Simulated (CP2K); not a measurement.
Si under changes of volume

One of the cells (20.165 Å³/atom); the others are scaled copies at fixed shape and fractional positions:

```
CELL_PARAMETERS angstrom
3.84928 0.00000 0.00000
1.92464 3.33357 0.00000
1.92464 1.11119 3.14292
ATOMIC_POSITIONS crystal
Si 0.50000 0.50000 0.50000
Si 0.75000 0.75000 0.75000
```

```yaml
Program: CP2K 2026.2
Functional: PBEsol
Dispersion: rVV10
Potentials_or_basis: POTENTIAL_UZH Si GTH-PBE-q4; TZVP-MOLOPT-PBE-GTH basis
Density_cutoff: 6123 eV
k_mesh: 8 × 8 × 8
Occupations: fermi-dirac, width 0.1 eV
Spin: no spin polarisation
```

| volume (Å³/atom) | energy over the lowest point (meV/atom) | pressure (GPa) | gap on the mesh (eV) |
| --- | --- | --- | --- |
| 18.955 | 26.41 | 6.9 | 0.46 |
| 19.358 | 12.08 | 4.5 | 0.50 |
| 19.761 | 3.46 | 2.3 | 0.54 |
| 20.165 | 0.00 | 0.4 | 0.58 |
| 20.568 | 1.19 | -1.3 | 0.62 |
| 20.971 | ? | ? | ? |
| 21.375 | 15.72 | -4.3 | 0.68 |

Problem. What does the run at 20.971 Å³/atom give?

Solution. Energy over the lowest point 6.58 meV/atom; pressure -2.9 GPa; gap on the mesh 0.65 eV.

Worked out: A Birch-Murnaghan fit of order 3 (a polynomial in V^(-2/3)) to the other rows has its minimum at 20.26 Å³/atom with B0 = V·E''(V) = 90 GPa and B' = 4.2. It gives 6.56 meV/atom at 20.971 Å³/atom, against the run's 6.58, and -dE/dV = -2.9 GPa, against -2.9. A straight line through the other rows of the gap, of slope 1.86 eV per unit of ln V, gives 0.65 eV, against the run's 0.65.

Energies are extrapolated to zero smearing.

Caveats: the potentials were made for another functional, which shifts forces and pressure; the basis of atomic orbitals isn't converged, which shifts pressures, moduli and gaps.

A mesh can miss the band edges.

Timing: 7 timed runs behind this (inputs of 2 atoms) took 19 to 22 s of wall time each (median 20 s), on 2 threads of Arm Neoverse V1. Launch command: `OMP_NUM_THREADS=2 cp2k.psmp -i si_eos.inp -o si_eos.out`. The hosts were shared with other jobs, which can slow a run.
